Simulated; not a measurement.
Here is a calculation.

The input input.yaml:

```yaml
crystal:
  lattice:
    - [3.888437, 0.0, 0.0]
    - [0.0, 3.888437, 0.0]
    - [0.0, 0.0, 3.888437]
  atoms:
    - { symbol: Pb, position: [0.0, 0.0, 0.0] }
    - { symbol: Ge, position: [0.5, 0.5, 0.5] }
    - { symbol: O, position: [0.5, 0.0, 0.5] }
    - { symbol: O, position: [0.0, 0.5, 0.5] }
    - { symbol: O, position: [0.5, 0.5, 0.0] }
hamiltonian:
  xc: lda
  pseudopotentials: { kind: paw }
kpoints:
  mp_grid: { grid: [7, 7, 7] }
scf:
  occupations: { method: gaussian, width: 0.05 }
output:
  forces: true
  stress: true
  eigenvalues: true
```

Potentials or basis: built-in PAW.

Launch:

```sh
$ dft run input.yaml --threads 2 --pin off --max-ram 5632MiB --backend cpu --events-out ev --progress --plain --runs-dir out
```

**Question.** What does it give for the pressure?

**Answer.** -11.3 GPa.

**Question.** Predict the band gap on the k mesh.

**Answer.** None (metal or under the smearing width).

Caveat: the pressure holds a Pulay correction of +0.9 GPa for the finite cutoff; the PAW data sets come from PBE, with cores solved anew for the run's functional, which leaves a small shift of forces and pressure. The run has no spin-orbit coupling, so splittings on Pb are missing.

Time and hardware: the LDA single point behind this (5 atoms in its input) needed 1.2 s on 2 threads of Intel Xeon Platinum 8488C (Sapphire Rapids), with a peak memory of 0.4 GiB. The host was shared with other jobs. The program was a development build.
